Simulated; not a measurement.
# C2H5PSi: one molecule under many settings

Aim: run C2H5PSi under a spread of inputs, and see what each costs and gives.

Method: the settings change from run to run; program: unnamed code, Gaussian basis.

## Step 1: The relaxed structure

An earlier PBE0-D4 in a triple-zeta def2 set relaxation fixed the geometry.

SMILES `C#C[SiH2]P`, 9 atoms, charge 0, spin multiplicity 1.

Atoms are counted from 1 here; the program's logs count them from 0.

Bond lengths: C1–C2 1.206 Å, C1–H5 1.066 Å, C2–Si3 1.823 Å, Si3–P4 2.253 Å, Si3–H6 1.485 Å, Si3–H7 1.485 Å, P4–H8 1.421 Å, P4–H9 1.422 Å. Angles: C2–C1–H5 179.7°, C1–C2–Si3 178.3°, C2–Si3–P4 107.8°, C2–Si3–H6 109.2°, C2–Si3–H7 108.6°, P4–Si3–H6 108.3°, P4–Si3–H7 113.7°, H6–Si3–H7 109.2°, Si3–P4–H8 93.2°, Si3–P4–H9 92.8°, H8–P4–H9 93.4°.

## Step 2: wB97M-V/def2-SVP

Options: atoms shaken by 0.15 Å.

The input, in.yaml:

```yaml
crystal:
  periodic: [false, false, false]
  atoms:
    - {symbol: C, position_ang: [1.383004, 1.284358, -1.819339]}
    - {symbol: C, position_ang: [0.800547, 0.737966, -0.943975]}
    - {symbol: Si, position_ang: [0.335511, 0.302436, 0.619099]}
    - {symbol: P, position_ang: [-1.737352, -0.746071, 0.123998]}
    - {symbol: H, position_ang: [2.020850, 1.207001, -3.009361]}
    - {symbol: H, position_ang: [-0.182276, 1.438741, 1.545410]}
    - {symbol: H, position_ang: [0.902054, -0.379620, 1.768938]}
    - {symbol: H, position_ang: [-1.008166, -2.267790, 0.180748]}
    - {symbol: H, position_ang: [-1.962928, -1.407159, 1.281818]}
basis:
  gaussian: {orbitals: def2-SVP}
hamiltonian: {xc: {name: wB97M-V}}
```

Launch:

```
dft run in.yaml --threads 2 --pin off --events-out ev --progress --plain --max-ram 4352MiB
```

What it wrote, cut to the lines that bear on the results:

```text
Functional definition: wB97M-V
  name "wB97M-V"
  cite "Mardirossian & Head-Gordon, J. Chem. Phys. 144, 214110 (2016) doi:10.1063/1.4952647"
  cite "Becke, J. Chem. Phys. 107, 8554 (1997) doi:10.1063/1.475007"
  cite "Vydrov & Van Voorhis, J. Chem. Phys. 133, 244103 (2010) doi:10.1063/1.3521275"
  # Of w^i u^j: cxij and so on, Table III.
[...]
  gx(w, u) = 1 - cx + cx01*u + cx10*w
  gss(w, u) = css00 + css04*u^4 + css10*w + css20*w^2 + css43*w^4*u^3
  gos(w, u) = cos00 + cos10*w + (cos20 + cos21*u)*w^2 + (cos60 + cos61*u)*w^6
[...]
      + integral(e_c_pw_mod_opposite_spin*gos(b97_w_opposite, b97_u_opposite)) + vv10(b, c)
880 factors; integrals over basis functions are off by at most 1.2e-3 eV
295 factors; integrals over basis functions are off by at most 1.3e-5 eV
[...]
mean field -19307.38446248 eV, -709.5332919808 hartree, gradient 7.3e-5 eV, S^2 0.000000; 0 other end points of the search recorded, 0 dependent functions left out
reference -19307.38450552 eV, -709.5332935627 hartree; 23, 23 occupied and 66, 66 virtual orbitals, 880 factors
Total energy: -19307.38450552 eV, -709.5332935627 hartree
```

Run time: 7 s. Hardware: 2 threads of Arm Neoverse V1, shared host.

## Step 3: HSE06/STO-3G

This run has coordinates scaled by 1.05, finite nuclei, D3(BJ) with three-body dispersion.

The input, in.yaml:

```yaml
crystal:
  periodic: [false, false, false]
  atoms:
    - {symbol: C, position_ang: [1.477068, 1.049419, -1.966231]}
    - {symbol: C, position_ang: [0.915827, 0.769400, -0.865929]}
    - {symbol: Si, position_ang: [0.039335, 0.304806, 0.770748]}
    - {symbol: P, position_ang: [-1.844719, -1.020511, 0.231345]}
    - {symbol: H, position_ang: [1.975334, 1.301982, -2.936262]}
    - {symbol: H, position_ang: [-0.460273, 1.604754, 1.471315]}
    - {symbol: H, position_ang: [1.066189, -0.413505, 1.697886]}
    - {symbol: H, position_ang: [-1.015236, -2.222215, -0.074152]}
    - {symbol: H, position_ang: [-2.060601, -1.422641, 1.653324]}
basis:
  gaussian: {orbitals: STO-3G, nuclear_model: gaussian}
hamiltonian: {xc: {name: HSE06}, dispersion: d3bjatm}
```

Launched as before.

What it wrote, cut to the lines that bear on the results:

```text
Functional definition: HSE06
  name "HSE06"
  cite "Heyd, Scuseria & Ernzerhof, J. Chem. Phys. 118, 8207 (2003) doi:10.1063/1.1564060"
  cite "Krukau, Vydrov, Izmaylov & Scuseria, J. Chem. Phys. 125, 224106 (2006) doi:10.1063/1.2404663"
  cite "Heyd & Scuseria, J. Chem. Phys. 120, 7274 (2004) doi:10.1063/1.1668634"
  cite "Ernzerhof & Perdew, J. Chem. Phys. 109, 3313 (1998) doi:10.1063/1.476928"
  cite "Perdew, Burke & Ernzerhof, Phys. Rev. Lett. 77, 3865 (1996) doi:10.1103/PhysRevLett.77.3865"
  parent pbe
[...]
  # The whole range is PBE's own exchange, as in plane waves. The composition of these papers is wPBEh.
[...]
390 factors; integrals over basis functions are off by at most 4.2e-5 eV
68 factors; integrals over basis functions are off by at most 2.0e-7 eV
[...]
mean field -19087.23692764 eV, -701.4430192968 hartree, gradient 1.9e-5 eV, S^2 0.000000; 0 other end points of the search recorded, 0 dependent functions left out
reference -19087.23695123 eV, -701.4430201639 hartree; 23, 23 occupied and 10, 10 virtual orbitals, 390 factors
Total energy: -19087.38746662 eV, -701.4485515022 hartree
```

Wall time 0.7 s (2 threads of Arm Neoverse V1, shared host).

## Step 4: r2SCAN50/def2-mTZVP

Set apart from the defaults: density fitting with cc-pVTZ-jkfit, relativity set to none, the search for lower states set to off.

The input, in.yaml:

```yaml
crystal:
  periodic: [false, false, false]
  atoms:
    - {symbol: C, position_ang: [1.406731, 0.999446, -1.872601]}
    - {symbol: C, position_ang: [0.872216, 0.732762, -0.824694]}
    - {symbol: Si, position_ang: [0.037462, 0.290291, 0.734046]}
    - {symbol: P, position_ang: [-1.756875, -0.971916, 0.220328]}
    - {symbol: H, position_ang: [1.881271, 1.239983, -2.796440]}
    - {symbol: H, position_ang: [-0.438355, 1.528338, 1.401252]}
    - {symbol: H, position_ang: [1.015418, -0.393814, 1.617035]}
    - {symbol: H, position_ang: [-0.966892, -2.116395, -0.070621]}
    - {symbol: H, position_ang: [-1.962477, -1.354896, 1.574595]}
basis:
  gaussian: {orbitals: def2-mTZVP, fitting: {mean_field: cc-pVTZ-jkfit}}
hamiltonian: {xc: {name: r2SCAN50}, pseudopotentials: {relativity: none}}
scf: {lower_state_search: off}
```

The command is unchanged.

What it wrote, cut to the lines that bear on the results:

```text
Functional definition: r2SCAN50
  name "r2SCAN50"
  cite "Bursch, Neugebauer, Ehlert & Grimme, J. Chem. Phys. 156, 134105 (2022) doi:10.1063/5.0086040"
  cite "Furness, Kaplan, Ning, Perdew & Sun, J. Phys. Chem. Lett. 11, 8208 (2020) doi:10.1021/acs.jpclett.0c02405"
  cite "Furness, Kaplan, Ning, Perdew & Sun, J. Phys. Chem. Lett. 11, 9248 (2020) doi:10.1021/acs.jpclett.0c03077"
  parent r2scan
[...]
550 factors; integrals over basis functions are off by at most 1.9e-1 eV
[...]
mean field -19316.92960702 eV, -709.8840695730 hartree, gradient 5.6e-6 eV, S^2 0.000000; 0 other end points of the search recorded, 0 dependent functions left out
reference -19316.92961451 eV, -709.8840698481 hartree; 23, 23 occupied and 74, 74 virtual orbitals, 550 factors
Total energy: -19316.92961451 eV, -709.8840698481 hartree
Checks for a lower state left out: stability, starts, cluster_reference, orbital_swaps, neighbouring_geometries, increment
```

Run time: 1.9 s. Hardware: 2 threads of Arm Neoverse V1, shared host.

## Step 5: B3LYP/ANO-RCC-VTZP

This run has atoms shaken by 0.15 Å, a point charge of 1.00 e beside it, D3(BJ) with three-body dispersion, high accuracy.

The input, in.yaml:

```yaml
crystal:
  periodic: [false, false, false]
  atoms:
    - {symbol: C, position_ang: [1.511083, 1.140939, -1.920903]}
    - {symbol: C, position_ang: [1.019849, 0.764507, -0.903538]}
    - {symbol: Si, position_ang: [-0.043202, 0.361378, 0.772279]}
    - {symbol: P, position_ang: [-1.692296, -0.737995, 0.093601]}
    - {symbol: H, position_ang: [2.063394, 1.389330, -2.863883]}
    - {symbol: H, position_ang: [-0.497044, 1.261856, 1.212867]}
    - {symbol: H, position_ang: [0.962615, -0.520989, 1.468627]}
    - {symbol: H, position_ang: [-0.918219, -2.088862, -0.184868]}
    - {symbol: H, position_ang: [-2.039896, -1.564397, 1.558351]}
basis:
  gaussian: {orbitals: ANO-RCC-VTZP, point_charges: [{charge: 1.00, position_ang: [6.598, 0.084, -0.990]}]}
hamiltonian: {xc: {name: B3LYP}, dispersion: d3bjatm}
accuracy: high
```

Launched as before.

What it wrote, cut to the lines that bear on the results:

```text
Functional definition: B3LYP
  name "B3LYP"
  cite "Stephens, Devlin, Chabalowski & Frisch, J. Phys. Chem. 98, 11623 (1994) doi:10.1021/j100096a001"
  cite "Becke, Phys. Rev. A 38, 3098 (1988) doi:10.1103/PhysRevA.38.3098"
  cite "Lee, Yang & Parr, Phys. Rev. B 37, 785 (1988) doi:10.1103/PhysRevB.37.785"
  cite "Vosko, Wilk & Nusair, Can. J. Phys. 58, 1200 (1980) doi:10.1139/p80-159"
[...]
3632 factors; integrals over basis functions are off by at most 3.6e-9 eV
[...]
mean field -19358.94044689 eV, -711.4279394621 hartree, gradient 6.2e-8 eV, S^2 0.000000; 0 other end points of the search recorded, 0 dependent functions left out
reference -19358.94049984 eV, -711.4279414078 hartree; 23, 23 occupied and 175, 175 virtual orbitals, 3632 factors
Total energy: -19359.33161827 eV, -711.4423147453 hartree
Relativity: scalar
```

Run time: 1.9 min. Hardware: 2 threads of Arm Neoverse V1, shared host; peak memory 1.2 GiB.

## Step 6: HF/cc-pVTZ-DK

This run has multiplicity 3.

The input, in.yaml:

```yaml
crystal:
  periodic: [false, false, false]
  atoms:
    - {symbol: C, position_ang: [1.406731, 0.999446, -1.872601]}
    - {symbol: C, position_ang: [0.872216, 0.732762, -0.824694]}
    - {symbol: Si, position_ang: [0.037462, 0.290291, 0.734046]}
    - {symbol: P, position_ang: [-1.756875, -0.971916, 0.220328]}
    - {symbol: H, position_ang: [1.881271, 1.239983, -2.796440]}
    - {symbol: H, position_ang: [-0.438355, 1.528338, 1.401252]}
    - {symbol: H, position_ang: [1.015418, -0.393814, 1.617035]}
    - {symbol: H, position_ang: [-0.966892, -2.116395, -0.070621]}
    - {symbol: H, position_ang: [-1.962477, -1.354896, 1.574595]}
basis:
  gaussian: {orbitals: cc-pVTZ-DK}
magnetization: {spin_polarized: true, initial_magnetization: 2}
hamiltonian: {xc: {name: HF}}
output: {forces: true}
```

Launched as before.

What it wrote, cut to the lines that bear on the results:

```text
Functional definition: HF
  name "HF"
  cite "Fock, Z. Phys. 61, 126 (1930) doi:10.1007/BF01340294"
  parent pbe
[...]
1457 factors; their error is unknown
[...]
mean field -19309.31593544 eV, -709.6042723030 hartree, gradient 9.6e-9 eV, S^2 2.021718; 4 other end points of the search recorded, 0 dependent functions left out
[...]
reference -19309.31593544 eV, -709.6042723030 hartree; 24, 22 occupied and 174, 176 virtual orbitals, 1457 factors
Total energy: -19309.31593544 eV, -709.6042723030 hartree
Relativity: scalar
Atom 0 at     1.406731     0.999446    -1.872601 Å, force     4.892289     2.431121    -9.770020 eV/Å
Atom 1 at     0.872216     0.732762    -0.824694 Å, force    -4.527605    -2.348987     9.519680 eV/Å
Atom 2 at     0.037462     0.290291     0.734046 Å, force     0.463595     0.442661    -0.359500 eV/Å
Atom 3 at    -1.756875    -0.971916     0.220328 Å, force     0.015969    -0.545147     0.466098 eV/Å
Atom 4 at     1.881271     1.239983    -2.796440 Å, force    -0.251389    -0.115689     0.507091 eV/Å
Atom 5 at    -0.438355     1.528338     1.401252 Å, force    -0.076443    -0.123956     0.061615 eV/Å
Atom 6 at     1.015418    -0.393814     1.617035 Å, force    -0.127426     0.049893    -0.136103 eV/Å
Atom 7 at    -0.966892    -2.116395    -0.070621 Å, force    -0.192001     0.166112    -0.073442 eV/Å
Atom 8 at    -1.962477    -1.354896     1.574595 Å, force    -0.196987     0.043993    -0.215419 eV/Å
Dipole moment:     0.233721     0.014331    -0.111222 e Å
```

It took 72 s on 2 threads of Arm Neoverse V1, shared host; peak memory 0.76 GiB.

Largest force 11.194 eV/Å, dipole 1.25 D, ⟨S²⟩ 2.022.

## Step 7: B97/def2-SVP

Options: coordinates scaled by 0.96, density fitting with cc-pVTZ-jkfit, finite nuclei, relativity set to scalar.

The input, in.yaml:

```yaml
crystal:
  periodic: [false, false, false]
  atoms:
    - {symbol: C, position_ang: [1.350462, 0.959469, -1.797697]}
    - {symbol: C, position_ang: [0.837328, 0.703451, -0.791707]}
    - {symbol: Si, position_ang: [0.035963, 0.278680, 0.704684]}
    - {symbol: P, position_ang: [-1.686600, -0.933039, 0.211515]}
    - {symbol: H, position_ang: [1.806020, 1.190384, -2.684582]}
    - {symbol: H, position_ang: [-0.420821, 1.467204, 1.345202]}
    - {symbol: H, position_ang: [0.974801, -0.378062, 1.552353]}
    - {symbol: H, position_ang: [-0.928216, -2.031740, -0.067796]}
    - {symbol: H, position_ang: [-1.883978, -1.300700, 1.511611]}
basis:
  gaussian: {orbitals: def2-SVP, fitting: {mean_field: cc-pVTZ-jkfit}, nuclear_model: gaussian}
hamiltonian: {xc: {name: B97}, pseudopotentials: {relativity: scalar}}
output: {forces: true}
```

The command is unchanged.

What it wrote, cut to the lines that bear on the results:

```text
Functional definition: B97
  name "B97"
  cite "Becke, J. Chem. Phys. 107, 8554 (1997) doi:10.1063/1.475007"
[...]
      + integral(e_c_pw_opposite_spin*poly(b97_u_opposite, cos0, cos1, cos2))
550 factors; integrals over basis functions are off by at most 1.9e-1 eV
[...]
mean field -19344.87970523 eV, -710.9112167367 hartree, gradient 5.0e-5 eV, S^2 0.000000; 0 other end points of the search recorded, 0 dependent functions left out
[...]
reference -19344.87972767 eV, -710.9112175614 hartree; 23, 23 occupied and 66, 66 virtual orbitals, 550 factors
Total energy: -19344.87972767 eV, -710.9112175614 hartree
Relativity: scalar
Atom 0 at     1.350462     0.959469    -1.797697 Å, force     2.340528     1.166624    -4.575774 eV/Å
Atom 1 at     0.837328     0.703451    -0.791707 Å, force    -2.226722    -1.080415     4.503932 eV/Å
Atom 2 at     0.035963     0.278680     0.704684 Å, force    -0.190516    -0.057927     0.827016 eV/Å
Atom 3 at    -1.686600    -0.933039     0.211515 Å, force    -1.898853     0.621023    -1.365932 eV/Å
Atom 4 at     1.806020     1.190384    -2.684582 Å, force     1.055097     0.532908    -2.060188 eV/Å
Atom 5 at    -0.420821     1.467204     1.345202 Å, force    -0.465073     1.172073     0.699367 eV/Å
Atom 6 at     0.974801    -0.378062     1.552353 Å, force     0.918320    -0.658083     0.910098 eV/Å
Atom 7 at    -0.928216    -2.031740    -0.067796 Å, force     0.806499    -1.273969    -0.395835 eV/Å
Atom 8 at    -1.883978    -1.300700     1.511611 Å, force    -0.339281    -0.422233     1.457316 eV/Å
Dipole moment:     0.154125    -0.061206    -0.011899 e Å
```

It took 3.3 s on 2 threads of Arm Neoverse V1, shared host.

Largest force 5.270 eV/Å, dipole 0.80 D.

## Step 8: B97M-V/def2-SVPD

Options: atoms shaken by 0.03 Å, relativity set to none, high accuracy, the search for lower states set to light.

The input, in.yaml:

```yaml
crystal:
  periodic: [false, false, false]
  atoms:
    - {symbol: C, position_ang: [1.409241, 0.995550, -1.901373]}
    - {symbol: C, position_ang: [0.865000, 0.689118, -0.833410]}
    - {symbol: Si, position_ang: [0.057069, 0.281478, 0.792623]}
    - {symbol: P, position_ang: [-1.722076, -0.985916, 0.272586]}
    - {symbol: H, position_ang: [1.889540, 1.236136, -2.809042]}
    - {symbol: H, position_ang: [-0.475432, 1.521702, 1.398777]}
    - {symbol: H, position_ang: [1.000987, -0.390793, 1.656161]}
    - {symbol: H, position_ang: [-0.968039, -2.135580, -0.097887]}
    - {symbol: H, position_ang: [-1.971991, -1.349804, 1.613359]}
basis:
  gaussian: {orbitals: def2-SVPD}
hamiltonian: {xc: {name: B97M-V}, pseudopotentials: {relativity: none}}
accuracy: high
scf: {lower_state_search: light}
```

Launched as before.

What it wrote, cut to the lines that bear on the results:

```text
Functional definition: B97M-V
  name "B97M-V"
  cite "Mardirossian & Head-Gordon, J. Chem. Phys. 142, 074111 (2015) doi:10.1063/1.4907719"
  cite "Becke, J. Chem. Phys. 107, 8554 (1997) doi:10.1063/1.475007"
  cite "Vydrov & Van Voorhis, J. Chem. Phys. 133, 244103 (2010) doi:10.1063/1.3521275"
  # Of w^i u^j: cxij and so on, Table III.
[...]
  gx(w, u) = cx00 + cx01*u + cx02*u^2 + (cx10 + cx11*u)*w
  gss(w, u) = css00 + css02*u^2 + css10*w + (css32*w^3 + css42*w^4)*u^2
  gos(w, u) = cos00 + cos01*u + cos03*u^3 + cos10*w + cos32*w^3*u^2
[...]
      + integral(e_c_pw_mod_opposite_spin*gos(b97_w_opposite, b97_u_opposite)) + vv10(b, c)
2500 factors; integrals over basis functions are off by at most 3.4e-9 eV
[...]
mean field -19308.78209893 eV, -709.5846541732 hartree, gradient 8.3e-8 eV, S^2 0.000000; 0 other end points of the search recorded, 0 dependent functions left out
reference -19308.78210625 eV, -709.5846544422 hartree; 23, 23 occupied and 105, 105 virtual orbitals, 2500 factors
Total energy: -19308.78210625 eV, -709.5846544422 hartree
```

Run time: 48 s. Hardware: 2 threads of Arm Neoverse V1, shared host; peak memory 0.67 GiB.

## Step 9: wB97/6-31G*

This run has density fitting with cc-pVTZ-jkfit, a point charge of -1.00 e beside it, relativity set to scalar, high accuracy.

The input, in.yaml:

```yaml
crystal:
  periodic: [false, false, false]
  atoms:
    - {symbol: C, position_ang: [1.406731, 0.999446, -1.872601]}
    - {symbol: C, position_ang: [0.872216, 0.732762, -0.824694]}
    - {symbol: Si, position_ang: [0.037462, 0.290291, 0.734046]}
    - {symbol: P, position_ang: [-1.756875, -0.971916, 0.220328]}
    - {symbol: H, position_ang: [1.881271, 1.239983, -2.796440]}
    - {symbol: H, position_ang: [-0.438355, 1.528338, 1.401252]}
    - {symbol: H, position_ang: [1.015418, -0.393814, 1.617035]}
    - {symbol: H, position_ang: [-0.966892, -2.116395, -0.070621]}
    - {symbol: H, position_ang: [-1.962477, -1.354896, 1.574595]}
basis:
  gaussian: {orbitals: "6-31G*", fitting: {mean_field: cc-pVTZ-jkfit}, point_charges: [{charge: -1.00, position_ang: [6.696, -0.388, 0.322]}]}
hamiltonian: {xc: {name: wB97}, pseudopotentials: {relativity: scalar}}
accuracy: high
output: {forces: true}
```

Same command.

What it wrote, cut to the lines that bear on the results:

```text
Functional definition: wB97
  name "wB97"
  cite "Chai & Head-Gordon, J. Chem. Phys. 128, 084106 (2008) doi:10.1063/1.2834918"
  cite "Becke, J. Chem. Phys. 107, 8554 (1997) doi:10.1063/1.475007"
[...]
  # The coefficients of nought are those of the uniform gas.
[...]
      + integral(e_c_pw_opposite_spin*poly(b97_u_opposite, 1, cos1, cos2, cos3, cos4))
550 factors; integrals over basis functions are off by at most 1.9e-1 eV
550 factors; integrals over basis functions are off by at most 2.0e-6 eV
[...]
mean field -19353.24932379 eV, -711.2187945459 hartree, gradient 5.4e-8 eV, S^2 0.000000; 0 other end points of the search recorded, 0 dependent functions left out
[...]
reference -19353.24932286 eV, -711.2187945115 hartree; 23, 23 occupied and 55, 55 virtual orbitals, 550 factors
Total energy: -19353.24932286 eV, -711.2187945115 hartree
Relativity: scalar
Atom 0 at     1.406731     0.999446    -1.872601 Å, force     0.040450     0.060139    -0.203775 eV/Å
Atom 1 at     0.872216     0.732762    -0.824694 Å, force    -0.234381    -0.049803     0.234982 eV/Å
Atom 2 at     0.037462     0.290291     0.734046 Å, force     0.182161     0.051898    -0.041263 eV/Å
Atom 3 at    -1.756875    -0.971916     0.220328 Å, force     0.277885    -0.072184     0.260364 eV/Å
Atom 4 at     1.881271     1.239983    -2.796440 Å, force     0.180233     0.034810    -0.169289 eV/Å
Atom 5 at    -0.438355     1.528338     1.401252 Å, force    -0.084393     0.003599     0.035126 eV/Å
Atom 6 at     1.015418    -0.393814     1.617035 Å, force    -0.149304    -0.050055     0.013863 eV/Å
Atom 7 at    -0.966892    -2.116395    -0.070621 Å, force    -0.123592     0.048658    -0.025599 eV/Å
Atom 8 at    -1.962477    -1.354896     1.574595 Å, force    -0.089159    -0.026836    -0.098403 eV/Å
Dipole moment:     0.362250    -0.035914     0.012124 e Å
```

It took 14 s on 2 threads of Arm Neoverse V1, shared host; peak memory 0.37 GiB.

Largest force 0.388 eV/Å, dipole 1.75 D.

## Step 10: revPBE/def2-TZVPP

This run has charge +1, multiplicity 2, restricted open-shell orbitals, high accuracy.

Edit in.yaml of step 9 so:

```diff
@@ -13,4 +13,6 @@
 basis:
-  gaussian: {orbitals: "6-31G*", fitting: {mean_field: cc-pVTZ-jkfit}, point_charges: [{charge: -1.00, position_ang: [6.696, -0.388, 0.322]}]}
-hamiltonian: {xc: {name: wB97}, pseudopotentials: {relativity: scalar}}
+  gaussian: {orbitals: def2-TZVPP}
+total_charge: 1
+magnetization: {spin_polarized: false, initial_magnetization: 1}
+hamiltonian: {xc: {name: revPBE}}
 accuracy: high
```

Same command.

What it wrote, cut to the lines that bear on the results:

```text
Functional definition: revPBE
  name "revPBE"
  cite "Zhang & Yang, Phys. Rev. Lett. 80, 890 (1998) doi:10.1103/PhysRevLett.80.890"
  cite "Perdew, Burke & Ernzerhof, Phys. Rev. Lett. 77, 3865 (1996) doi:10.1103/PhysRevLett.77.3865"
[...]
3646 factors; integrals over basis functions are off by at most 5.5e-8 eV
[...]
mean field -19308.23904655 eV, -709.5646973663 hartree, gradient 7.2e-8 eV, S^2 0.750000; 5 other end points of the search recorded, 0 dependent functions left out
[...]
reference -19308.23905181 eV, -709.5646975594 hartree; 23, 22 occupied and 193, 194 virtual orbitals, 3646 factors
Total energy: -19308.23905181 eV, -709.5646975594 hartree
Atom 0 at     1.406731     0.999446    -1.872601 Å, force     1.003128     0.493145    -1.914223 eV/Å
Atom 1 at     0.872216     0.732762    -0.824694 Å, force    -1.174265    -0.750647     2.253374 eV/Å
Atom 2 at     0.037462     0.290291     0.734046 Å, force     0.691081     1.832483    -0.155868 eV/Å
Atom 3 at    -1.756875    -0.971916     0.220328 Å, force     0.191851    -0.563461     0.360364 eV/Å
Atom 4 at     1.881271     1.239983    -2.796440 Å, force     0.199386     0.110696    -0.357257 eV/Å
Atom 5 at    -0.438355     1.528338     1.401252 Å, force    -0.197239     0.006987    -0.015248 eV/Å
Atom 6 at     1.015418    -0.393814     1.617035 Å, force    -0.035833    -0.635869     0.062268 eV/Å
Atom 7 at    -0.966892    -2.116395    -0.070621 Å, force    -0.280570    -0.378327    -0.349638 eV/Å
Atom 8 at    -1.962477    -1.354896     1.574595 Å, force    -0.397540    -0.115008     0.116228 eV/Å
Dipole moment:    -0.049952    -0.201442    -0.102315 e Å
```

It took 39 s on 2 threads of Arm Neoverse V1, shared host; peak memory 1.2 GiB.

Largest force 2.650 eV/Å.

## Step 11: The runs in one table

```csv
level,charge,multiplicity,geometry,functions,energy (eV),time
wB97M-V/def2-SVP,0,1,shaken,89,-19307.385,7 s
HSE06/STO-3G,0,1,scaled,33,-19087.387,0.7 s
r2SCAN50/def2-mTZVP,0,1,relaxed,97,-19316.930,1.9 s
B3LYP/ANO-RCC-VTZP,0,1,"shaken, point charge",198,-19359.332,1.9 min
HF/cc-pVTZ-DK,0,3,relaxed,198,-19309.316,72 s
B97/def2-SVP,0,1,scaled,89,-19344.880,3.3 s
B97M-V/def2-SVPD,0,1,shaken,128,-19308.782,48 s
wB97/6-31G*,0,1,"relaxed, point charge",78,-19353.249,14 s
revPBE/def2-TZVPP,1,2,relaxed,216,-19308.239,39 s
```

## Step 12: What came out

```
quantity                        value
    runs                            9
quickest          HSE06/STO-3G, 0.7 s
 slowest  B3LYP/ANO-RCC-VTZP, 1.9 min
```

The runs differ in state or geometry as well as level, so their energies can't be set against each other. B3LYP/ANO-RCC-VTZP took 159 times as long as HSE06/STO-3G. The jobs differ in tasks and options as well as level.
